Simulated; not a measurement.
# InPt₃: energy over two strains

Aim: map the energy of InPt3 (Pm-3m, No. 221; 4 atoms in the cell) over two coordinates, and find its wells, ridges and stiffness.

Program: an electronic-structure code. Level of theory: DFT PBE, scalar-relativistic, plane waves, PAW. These are calculated values, not measurements.

1 further run of the same task is left out (set aside as unsound or not needed).

## (1) The structure to begin with

It takes space group Pm-3m (No. 221, cubic). Conventional cell: a = 4.049 Å, b = 4.049 Å, c = 4.049 Å, α = 90.00°, β = 90.00°, γ = 90.00°. Around In (site symmetry m-3m) lie 12 Pt at 2.86 Å. Around Pt (site symmetry 4/mmm) lie 8 Pt at 2.86 Å and 4 In at 2.86 Å.

Coordinates:

```
CELL_PARAMETERS angstrom
4.04902 0.00000 0.00000
0.00000 4.04902 0.00000
0.00000 0.00000 4.04902
ATOMIC_POSITIONS crystal
In 0.00000 0.00000 0.00000
Pt 0.50000 0.50000 0.00000
Pt 0.00000 0.50000 0.50000
Pt 0.50000 0.00000 0.50000
```

This cell was relaxed beforehand with the same method: volume 16.60 Å³/atom, gap on the mesh none (metal).

## (2) Reference run

Input file input.yaml:

```yaml
crystal:
  lattice:
    - [4.0490226497, 0.0, 0.0]
    - [0.0, 4.0490226497, 0.0]
    - [0.0, 0.0, 4.0490226497]
  atoms:
    - { symbol: In, position: [0.0, 0.0, 0.0] }
    - { symbol: Pt, position: [0.5, 0.5, 0.0] }
    - { symbol: Pt, position: [0.0, 0.5, 0.5] }
    - { symbol: Pt, position: [0.5, 0.0, 0.5] }
basis:
  ecutwfc: 420
kpoints:
  mp_grid: { grid: [10, 10, 10] }
hamiltonian:
  xc: pbe
scf:
  occupations: { method: gaussian, width: 0.15 }
output:
  forces: true
  stress: true
  eigenvalues: true
```

The run is started by

```
$ dft run input.yaml --threads 2 --pin off --max-ram 4096MiB --backend cpu --events-out ev --progress --plain --runs-dir out
```

The program printed (excerpt; [...] marks lines left out):

```text
[...]
SCF converged after 6 iterations
Free energy (F): -43168.325347 eV
[...]
E sigma→0 (E₀):  -43168.307945 eV
Entropy (-TS):   -0.034804 eV (-8.701 meV/atom)
Fermi energy:    19.742076 eV
[...]
--- Forces (eV/Å), atoms counted from 1 ---
  atom   1  In    -0.00000000     0.00000000     0.00000000
  atom   2  Pt     0.00000000     0.00000000    -0.00000000
  atom   3  Pt     0.00000000    -0.00000000    -0.00000000
  atom   4  Pt     0.00000000    -0.00000000    -0.00000000
[...]
--- Stress (GPa, compression-positive) ---
        0.051102      -0.000000       0.000000
        0.000000       0.051102       0.000000
        0.000000       0.000000       0.051102
  P = ⅓ Tr σ = 0.0511 GPa (0.511 kbar)
--- Band table (eV; the first three rows and the last of 56) ---
[...]
```

Wall time 3.2 s (2 threads of AMD EPYC 7R43 (Zen 3), shared host); peak memory 0.47 GiB.

## (3) The grid

The energy is mapped over two homogeneous strains (x along [1 0 0], y along [0 1 0], z along [0 0 1] of the conventional cell).

- engineering shear strain xz: 9 values from −22.0 to 22.0 %
- engineering shear strain yz: 9 values from −22.0 to 22.0 %

Nothing else is relaxed (symmetry fixes all fractional coordinates). Energies count from the relaxed crystal. Points are written as (first, second).

Of the runs on the grid, 8 are shown in the steps below; the others differ only in the two coordinates.

## (4) The run at (−11.0 %, −11.0 %)

input.yaml, as its differences from that of step 2:

```diff
@@ -2,5 +2,5 @@
   lattice:
-    - [4.0490226497, 0.0, 0.0]
-    - [0.0, 4.0490226497, 0.0]
-    - [0.0, 0.0, 4.0490226497]
+    - [4.0490226497, 0.0, -0.2226962457]
+    - [0.0, 4.0490226497, -0.2226962457]
+    - [-0.2226962457, -0.2226962457, 4.0490226497]
   atoms:
```

The run is started by

```
$ dft run input.yaml --threads 2 --pin off --max-ram 4096MiB --backend cpu --events-out ev --progress --plain --runs-dir out
```

The program printed (excerpt; [...] marks lines left out):

```text
Warning: RAYON_NUM_THREADS=2 ignored (pool sized by the plan → 2); use --threads N
[...]
Pseudopotentials: kind: paw
Pseudopotential: In, paw, valence charge 13, recommended cutoff 420 eV (normal), In.paw
Pseudopotential: Pt, paw, valence charge 18, recommended cutoff 420 eV (normal), Pt.paw
Functional definition: PBE
[...]
Crystal: 4 atoms, lattice volume = 65.980 Å³
Basis set: ecut = 420 eV, 1289 PW (Γ), exchange–correlation on 60×60×60 points (8 copies of the dense FFT grid, shifted against one another)
Bands: 41, of which v1, the nominal top of the filled ones, is band 34 counted from 1 (33 counted from 0)
Symmetry: 4 space group operations
Space group: C2/m (ITA 12), of the structure as read, at distance tolerance 4.0e-5 Å
k-points: 282 of 1000
[...]
SCF iter   1: F=—  HF=-43167.898613 eV  |F-HF|=—  |Δ(HF+E_count)|=         —  Δρ=4.30e-3  dr2=6.90e-3  ethr=1.77e-3  ⟨swp⟩=5.8  Hψ=41456  notcnv=0  defer=31
[...]
SCF iter   6: F=-43167.900410 eV  HF=-43167.900410 eV  |F-HF|=1.01e-8  |Δ(HF+E_count)|=   2.90e-8  Δρ=6.02e-6  dr2=2.47e-8  ethr=1.49e-10  ⟨swp⟩=7.6  Hψ=48358  notcnv=0
[...]
SCF converged after 6 iterations
Free energy (F): -43167.900410 eV
[...]
E sigma→0 (E₀):  -43167.885446 eV
Entropy (-TS):   -0.029927 eV (-7.482 meV/atom)
Fermi energy:    19.910040 eV
[...]
--- Forces (eV/Å), atoms counted from 1 ---
  atom   1  In    -0.00000000    -0.00000000    -0.00000000
  atom   2  Pt    -0.00000000    -0.00000000    -0.00000000
  atom   3  Pt     0.00000000     0.00000000     0.00000000
  atom   4  Pt     0.00000000    -0.00000000     0.00000000
[...]
--- Stress (GPa, compression-positive) ---
        4.368539      -1.349181       9.408542
       -1.349181       4.368539       9.408542
        9.408542       9.408542       9.178211
  P = ⅓ Tr σ = 5.9718 GPa (59.718 kbar)
--- Band table (eV; the first three rows and the last of 282) ---
[...]
```

It took 14 s on 2 threads of AMD EPYC 7R43 (Zen 3), shared host; peak memory 0.8 GiB.

That is 106 meV/atom from the zero.

## (5) Point (−11.0 %, 0.0 %)

input.yaml, as its differences from that of step 4:

```diff
@@ -3,4 +3,4 @@
     - [4.0490226497, 0.0, -0.2226962457]
-    - [0.0, 4.0490226497, -0.2226962457]
-    - [-0.2226962457, -0.2226962457, 4.0490226497]
+    - [0.0, 4.0490226497, 0.0]
+    - [-0.2226962457, 0.0, 4.0490226497]
   atoms:
```

The run is started by

```
$ dft run input.yaml --threads 2 --pin off --max-ram 4096MiB --backend cpu --events-out ev --progress --plain --runs-dir out
```

The program printed (excerpt; [...] marks lines left out):

```text
[...]
SCF converged after 6 iterations
Free energy (F): -43168.114010 eV
[...]
E sigma→0 (E₀):  -43168.099633 eV
Entropy (-TS):   -0.028755 eV (-7.189 meV/atom)
Fermi energy:    19.821057 eV
[...]
--- Forces (eV/Å), atoms counted from 1 ---
  atom   1  In    -0.00000000     0.00000000     0.00000000
  atom   2  Pt     0.00000000     0.00000000     0.00000000
  atom   3  Pt     0.00000000     0.00000000    -0.00000000
  atom   4  Pt     0.00000000     0.00000000    -0.00000000
[...]
--- Stress (GPa, compression-positive) ---
        4.639092      -0.000000       9.536607
       -0.000000      -0.299327       0.000000
        9.536607       0.000000       4.639092
  P = ⅓ Tr σ = 2.9930 GPa (29.930 kbar)
--- Band table (eV; the first three rows and the last of 186) ---
[...]
```

It took 11 s on 2 threads of AMD EPYC 7R43 (Zen 3), shared host; peak memory 0.65 GiB.

That is 53 meV/atom from the zero.

## (6) Point (−16.5 %, −11.0 %)

input.yaml, as its differences from that of step 5:

```diff
@@ -2,5 +2,5 @@
   lattice:
-    - [4.0490226497, 0.0, -0.2226962457]
-    - [0.0, 4.0490226497, 0.0]
-    - [-0.2226962457, 0.0, 4.0490226497]
+    - [4.0490226497, 0.0, -0.3340443686]
+    - [0.0, 4.0490226497, -0.2226962457]
+    - [-0.3340443686, -0.2226962457, 4.0490226497]
   atoms:
```

The run is started by

```
$ dft run input.yaml --threads 2 --pin off --max-ram 4096MiB --backend cpu --events-out ev --progress --plain --runs-dir out
```

The program printed (excerpt; [...] marks lines left out):

```text
[...]
SCF converged after 6 iterations
Free energy (F): -43167.607777 eV
[...]
E sigma→0 (E₀):  -43167.593503 eV
Entropy (-TS):   -0.028547 eV (-7.137 meV/atom)
Fermi energy:    20.023073 eV
[...]
--- Forces (eV/Å), atoms counted from 1 ---
  atom   1  In     0.00000000     0.00000000     0.00000000
  atom   2  Pt     0.00000000     0.00000000     0.00000000
  atom   3  Pt     0.00000000     0.00000000     0.00000000
  atom   4  Pt     0.00000000     0.00000000     0.00000000
[...]
--- Stress (GPa, compression-positive) ---
       10.248667      -2.182500      15.232675
       -2.182500       4.089471       9.069009
       15.232676       9.069010      15.014610
  P = ⅓ Tr σ = 9.7842 GPa (97.842 kbar)
--- Band table (eV; the first three rows and the last of 504) ---
[...]
```

Run time: 34 s. Hardware: 2 threads of AMD EPYC 7R43 (Zen 3), shared host; peak memory 1.1 GiB.

That is 179 meV/atom from the zero.

## (7) Point (−11.0 %, −5.5 %)

input.yaml, as its differences from that of step 6:

```diff
@@ -2,5 +2,5 @@
   lattice:
-    - [4.0490226497, 0.0, -0.3340443686]
-    - [0.0, 4.0490226497, -0.2226962457]
-    - [-0.3340443686, -0.2226962457, 4.0490226497]
+    - [4.0490226497, 0.0, -0.2226962457]
+    - [0.0, 4.0490226497, -0.1113481229]
+    - [-0.2226962457, -0.1113481229, 4.0490226497]
   atoms:
```

The run is started by

```
$ dft run input.yaml --threads 2 --pin off --max-ram 4096MiB --backend cpu --events-out ev --progress --plain --runs-dir out
```

The program printed (excerpt; [...] marks lines left out):

```text
Warning: RAYON_NUM_THREADS=2 ignored (pool sized by the plan → 2); use --threads N
[...]
Pseudopotentials: kind: paw
Pseudopotential: In, paw, valence charge 13, recommended cutoff 420 eV (normal), In.paw
Pseudopotential: Pt, paw, valence charge 18, recommended cutoff 420 eV (normal), Pt.paw
Functional definition: PBE
[...]
Crystal: 4 atoms, lattice volume = 66.131 Å³
Basis set: ecut = 420 eV, 1295 PW (Γ), exchange–correlation on 60×60×60 points (8 copies of the dense FFT grid, shifted against one another)
Bands: 41, of which v1, the nominal top of the filled ones, is band 34 counted from 1 (33 counted from 0)
Symmetry: 2 space group operations
Space group: P-1 (ITA 2), of the structure as read, at distance tolerance 4.0e-5 Å
k-points: 504 of 1000
[...]
SCF iter   1: F=—  HF=-43168.060566 eV  |F-HF|=—  |Δ(HF+E_count)|=         —  Δρ=4.52e-3  dr2=8.35e-3  ethr=1.77e-3  ⟨swp⟩=5.8  Hψ=73565  notcnv=0  defer=38
[...]
SCF iter   6: F=-43168.062080 eV  HF=-43168.062080 eV  |F-HF|=1.07e-8  |Δ(HF+E_count)|=   1.13e-8  Δρ=6.15e-6  dr2=2.59e-8  ethr=1.49e-10  ⟨swp⟩=7.6  Hψ=86302  notcnv=0
[...]
SCF converged after 6 iterations
Free energy (F): -43168.062080 eV
[...]
E sigma→0 (E₀):  -43168.047224 eV
Entropy (-TS):   -0.029712 eV (-7.428 meV/atom)
Fermi energy:    19.843154 eV
[...]
--- Forces (eV/Å), atoms counted from 1 ---
  atom   1  In     0.00000000     0.00000000     0.00000000
  atom   2  Pt     0.00000000     0.00000000     0.00000000
  atom   3  Pt     0.00000000     0.00000000     0.00000000
  atom   4  Pt     0.00000000     0.00000000     0.00000000
[...]
--- Stress (GPa, compression-positive) ---
        4.572070      -0.648463       9.519424
       -0.648463       0.871391       4.524146
        9.519424       4.524146       5.759049
  P = ⅓ Tr σ = 3.7342 GPa (37.342 kbar)
--- Band table (eV; the first three rows and the last of 504) ---
[...]
```

Run time: 44 s. Hardware: 2 threads of AMD EPYC 7R43 (Zen 3), shared host; peak memory 1.1 GiB.

On the map this point reads 66 meV/atom.

## (8) The run at (−5.5 %, 0.0 %)

input.yaml, as its differences from that of step 7:

```diff
@@ -2,5 +2,5 @@
   lattice:
-    - [4.0490226497, 0.0, -0.2226962457]
-    - [0.0, 4.0490226497, -0.1113481229]
-    - [-0.2226962457, -0.1113481229, 4.0490226497]
+    - [4.0490226497, 0.0, -0.1113481229]
+    - [0.0, 4.0490226497, 0.0]
+    - [-0.1113481229, 0.0, 4.0490226497]
   atoms:
```

The run is started by

```
$ dft run input.yaml --threads 2 --pin off --max-ram 4096MiB --backend cpu --events-out ev --progress --plain --runs-dir out
```

The program printed (excerpt; [...] marks lines left out):

```text
Warning: RAYON_NUM_THREADS=2 ignored (pool sized by the plan → 2); use --threads N
[...]
Pseudopotentials: kind: paw
Pseudopotential: In, paw, valence charge 13, recommended cutoff 420 eV (normal), In.paw
Pseudopotential: Pt, paw, valence charge 18, recommended cutoff 420 eV (normal), Pt.paw
Functional definition: PBE
[...]
Crystal: 4 atoms, lattice volume = 66.332 Å³
Basis set: ecut = 420 eV, 1305 PW (Γ), exchange–correlation on 60×60×60 points (8 copies of the dense FFT grid, shifted against one another)
Bands: 41, of which v1, the nominal top of the filled ones, is band 34 counted from 1 (33 counted from 0)
Symmetry: 8 space group operations
Space group: Cmmm (ITA 65), of the structure as read, at distance tolerance 4.0e-5 Å
k-points: 186 of 1000
[...]
SCF iter   1: F=—  HF=-43168.273352 eV  |F-HF|=—  |Δ(HF+E_count)|=         —  Δρ=4.59e-3  dr2=1.05e-2  ethr=1.77e-3  ⟨swp⟩=5.7  Hψ=26848  notcnv=0  defer=12
[...]
SCF iter   6: F=-43168.274599 eV  HF=-43168.274599 eV  |F-HF|=1.04e-8  |Δ(HF+E_count)|=   9.11e-9  Δρ=6.18e-6  dr2=2.72e-8  ethr=1.49e-10  ⟨swp⟩=7.7  Hψ=32187  notcnv=0
[...]
SCF converged after 6 iterations
Free energy (F): -43168.274599 eV
[...]
E sigma→0 (E₀):  -43168.257862 eV
Entropy (-TS):   -0.033472 eV (-8.368 meV/atom)
Fermi energy:    19.759675 eV
[...]
--- Forces (eV/Å), atoms counted from 1 ---
  atom   1  In     0.00000000     0.00000000    -0.00000000
  atom   2  Pt     0.00000000     0.00000000     0.00000000
  atom   3  Pt     0.00000000     0.00000000     0.00000000
  atom   4  Pt     0.00000000     0.00000000     0.00000000
[...]
--- Stress (GPa, compression-positive) ---
        1.198477       0.000000       4.477737
        0.000000      -0.053357       0.000000
        4.477737       0.000000       1.198477
  P = ⅓ Tr σ = 0.7812 GPa (7.812 kbar)
--- Band table (eV; the first three rows and the last of 186) ---
[...]
```

Wall time 16 s (2 threads of AMD EPYC 7R43 (Zen 3), shared host); peak memory 0.62 GiB.

On the map this point reads 13 meV/atom.

## (9) The run at (−16.5 %, −5.5 %)

input.yaml, as its differences from that of step 8:

```diff
@@ -2,5 +2,5 @@
   lattice:
-    - [4.0490226497, 0.0, -0.1113481229]
-    - [0.0, 4.0490226497, 0.0]
-    - [-0.1113481229, 0.0, 4.0490226497]
+    - [4.0490226497, 0.0, -0.3340443686]
+    - [0.0, 4.0490226497, -0.1113481229]
+    - [-0.3340443686, -0.1113481229, 4.0490226497]
   atoms:
```

The run is started by

```
$ dft run input.yaml --threads 2 --pin off --max-ram 4096MiB --backend cpu --events-out ev --progress --plain --runs-dir out
```

The program printed (excerpt; [...] marks lines left out):

```text
[...]
SCF converged after 6 iterations
Free energy (F): -43167.765736 eV
[...]
E sigma→0 (E₀):  -43167.751811 eV
Entropy (-TS):   -0.027851 eV (-6.963 meV/atom)
Fermi energy:    19.956151 eV
[...]
--- Forces (eV/Å), atoms counted from 1 ---
  atom   1  In     0.00000000     0.00000000     0.00000000
  atom   2  Pt     0.00000000     0.00000000     0.00000000
  atom   3  Pt     0.00000000     0.00000000     0.00000000
  atom   4  Pt     0.00000000     0.00000000     0.00000000
[...]
--- Stress (GPa, compression-positive) ---
       10.454210      -1.053881      15.588351
       -1.053882       0.629510       4.371717
       15.588351       4.371717      11.623118
  P = ⅓ Tr σ = 7.5689 GPa (75.689 kbar)
--- Band table (eV; the first three rows and the last of 504) ---
[...]
```

It took 45 s on 2 threads of AMD EPYC 7R43 (Zen 3), shared host; peak memory 1.1 GiB.

Energy on the map's scale: 140 meV/atom.

## (10) The run at (−16.5 %, −16.5 %)

input.yaml, as its differences from that of step 9:

```diff
@@ -3,4 +3,4 @@
     - [4.0490226497, 0.0, -0.3340443686]
-    - [0.0, 4.0490226497, -0.1113481229]
-    - [-0.3340443686, -0.1113481229, 4.0490226497]
+    - [0.0, 4.0490226497, -0.3340443686]
+    - [-0.3340443686, -0.3340443686, 4.0490226497]
   atoms:
```

The run is started by

```
$ dft run input.yaml --threads 2 --pin off --max-ram 4096MiB --backend cpu --events-out ev --progress --plain --runs-dir out
```

The program printed (excerpt; [...] marks lines left out):

```text
[...]
SCF converged after 6 iterations
Free energy (F): -43167.322701 eV
[...]
E sigma→0 (E₀):  -43167.308082 eV
Entropy (-TS):   -0.029238 eV (-7.309 meV/atom)
Fermi energy:    20.131666 eV
[...]
--- Forces (eV/Å), atoms counted from 1 ---
  atom   1  In    -0.00000000     0.00000000     0.00000000
  atom   2  Pt     0.00000000     0.00000000     0.00000000
  atom   3  Pt     0.00000000     0.00000000    -0.00000000
  atom   4  Pt    -0.00000000     0.00000000    -0.00000000
[...]
--- Stress (GPa, compression-positive) ---
        9.897584      -3.445009      14.630145
       -3.445009       9.897584      14.630145
       14.630146      14.630146      20.812054
  P = ⅓ Tr σ = 13.5357 GPa (135.357 kbar)
--- Band table (eV; the first three rows and the last of 282) ---
[...]
```

Run time: 18 s. Hardware: 2 threads of AMD EPYC 7R43 (Zen 3), shared host; peak memory 0.77 GiB.

On the map this point reads 251 meV/atom.

## (11) The run at (−5.5 %, −5.5 %)

input.yaml, as its differences from that of step 10:

```diff
@@ -2,5 +2,5 @@
   lattice:
-    - [4.0490226497, 0.0, -0.3340443686]
-    - [0.0, 4.0490226497, -0.3340443686]
-    - [-0.3340443686, -0.3340443686, 4.0490226497]
+    - [4.0490226497, 0.0, -0.1113481229]
+    - [0.0, 4.0490226497, -0.1113481229]
+    - [-0.1113481229, -0.1113481229, 4.0490226497]
   atoms:
```

The run is started by

```
$ dft run input.yaml --threads 2 --pin off --max-ram 4096MiB --backend cpu --events-out ev --progress --plain --runs-dir out
```

The program printed (excerpt; [...] marks lines left out):

```text
Warning: RAYON_NUM_THREADS=2 ignored (pool sized by the plan → 2); use --threads N
[...]
Pseudopotentials: kind: paw
Pseudopotential: In, paw, valence charge 13, recommended cutoff 420 eV (normal), In.paw
Pseudopotential: Pt, paw, valence charge 18, recommended cutoff 420 eV (normal), Pt.paw
Functional definition: PBE
[...]
Crystal: 4 atoms, lattice volume = 66.282 Å³
Basis set: ecut = 420 eV, 1295 PW (Γ), exchange–correlation on 60×60×60 points (8 copies of the dense FFT grid, shifted against one another)
Bands: 41, of which v1, the nominal top of the filled ones, is band 34 counted from 1 (33 counted from 0)
Symmetry: 4 space group operations
Space group: C2/m (ITA 12), of the structure as read, at distance tolerance 4.0e-5 Å
k-points: 282 of 1000
[...]
SCF iter   1: F=—  HF=-43168.222004 eV  |F-HF|=—  |Δ(HF+E_count)|=         —  Δρ=4.51e-3  dr2=9.75e-3  ethr=1.77e-3  ⟨swp⟩=5.7  Hψ=40815  notcnv=0  defer=18
[...]
SCF iter   6: F=-43168.223349 eV  HF=-43168.223349 eV  |F-HF|=1.09e-8  |Δ(HF+E_count)|=   1.13e-8  Δρ=6.25e-6  dr2=2.74e-8  ethr=1.49e-10  ⟨swp⟩=7.7  Hψ=49242  notcnv=0
[...]
SCF converged after 6 iterations
Free energy (F): -43168.223349 eV
[...]
E sigma→0 (E₀):  -43168.206925 eV
Entropy (-TS):   -0.032849 eV (-8.212 meV/atom)
Fermi energy:    19.779504 eV
[...]
--- Forces (eV/Å), atoms counted from 1 ---
  atom   1  In     0.00000000     0.00000000     0.00000000
  atom   2  Pt     0.00000000     0.00000000     0.00000000
  atom   3  Pt     0.00000000     0.00000000    -0.00000000
  atom   4  Pt    -0.00000000     0.00000000     0.00000000
[...]
--- Stress (GPa, compression-positive) ---
        1.106747      -0.323865       4.506444
       -0.323865       1.106747       4.506444
        4.506444       4.506444       2.330540
  P = ⅓ Tr σ = 1.5147 GPa (15.147 kbar)
--- Band table (eV; the first three rows and the last of 282) ---
[...]
```

It took 24 s on 2 threads of AMD EPYC 7R43 (Zen 3), shared host; peak memory 0.77 GiB.

On the map this point reads 25 meV/atom.

## (12) Energy over the grid

15 points were computed, 66 more follow by symmetry. Energies in meV/atom, from the relaxed crystal:

```csv
"engineering shear strain yz (%) ↓, engineering shear strain xz (%) →",−22.0,−16.5,−11.0,−5.5,0.0,5.5,11.0,16.5,22.0
22.0,466,361,293,256,244,256,293,361,466
16.5,361,251,179,140,127,140,179,251,361
11.0,293,179,106,66,53,66,106,179,293
5.5,256,140,66,25,13,25,66,140,256
0.0,244,127,53,13,0,13,53,127,244
−5.5,256,140,66,25,13,25,66,140,256
−11.0,293,179,106,66,53,66,106,179,293
−16.5,361,251,179,140,127,140,179,251,361
−22.0,466,361,293,256,244,256,293,361,466
```

The pressure (GPa) at each point:

```tsv
engineering shear strain yz (%) ↓, engineering shear strain xz (%) →	−22.0	−16.5	−11.0	−5.5	0.0	5.5	11.0	16.5	22.0
22.0	24.4	19.0	15.4	13.2	12.5	13.2	15.4	19.0	24.4
16.5	19.0	13.5	9.8	7.6	6.8	7.6	9.8	13.5	19.0
11.0	15.4	9.8	6.0	3.7	3.0	3.7	6.0	9.8	15.4
5.5	13.2	7.6	3.7	1.5	0.8	1.5	3.7	7.6	13.2
0.0	12.5	6.8	3.0	0.8	0.1	0.8	3.0	6.8	12.5
−5.5	13.2	7.6	3.7	1.5	0.8	1.5	3.7	7.6	13.2
−11.0	15.4	9.8	6.0	3.7	3.0	3.7	6.0	9.8	15.4
−16.5	19.0	13.5	9.8	7.6	6.8	7.6	9.8	13.5	19.0
−22.0	24.4	19.0	15.4	13.2	12.5	13.2	15.4	19.0	24.4
```

## (13) Outcome

| quantity | value |
| --- | --- |
| lowest point | (0.0 %, 0.0 %), 0 meV/atom |
| highest computed point | (−22.0 %, −22.0 %), 466 meV/atom above the lowest |
| pressure (GPa) | 0.1 at (0.0 %, 0.0 %) to 24.4 at (−22.0 %, −22.0 %); 0.1 at the lowest point |
| time for all points | 6.3 min on 2 threads, shared host |

**Reading.** The lowest computed point is at (0.0 %, 0.0 %), which is the relaxed crystal itself. No other kind of well shows on this grid. The highest computed point, (−22.0 %, −22.0 %), lies 466 meV/atom above the lowest. Round the minimum the two coordinates are nearly uncoupled. The runs treat Pt without spin-orbit coupling.
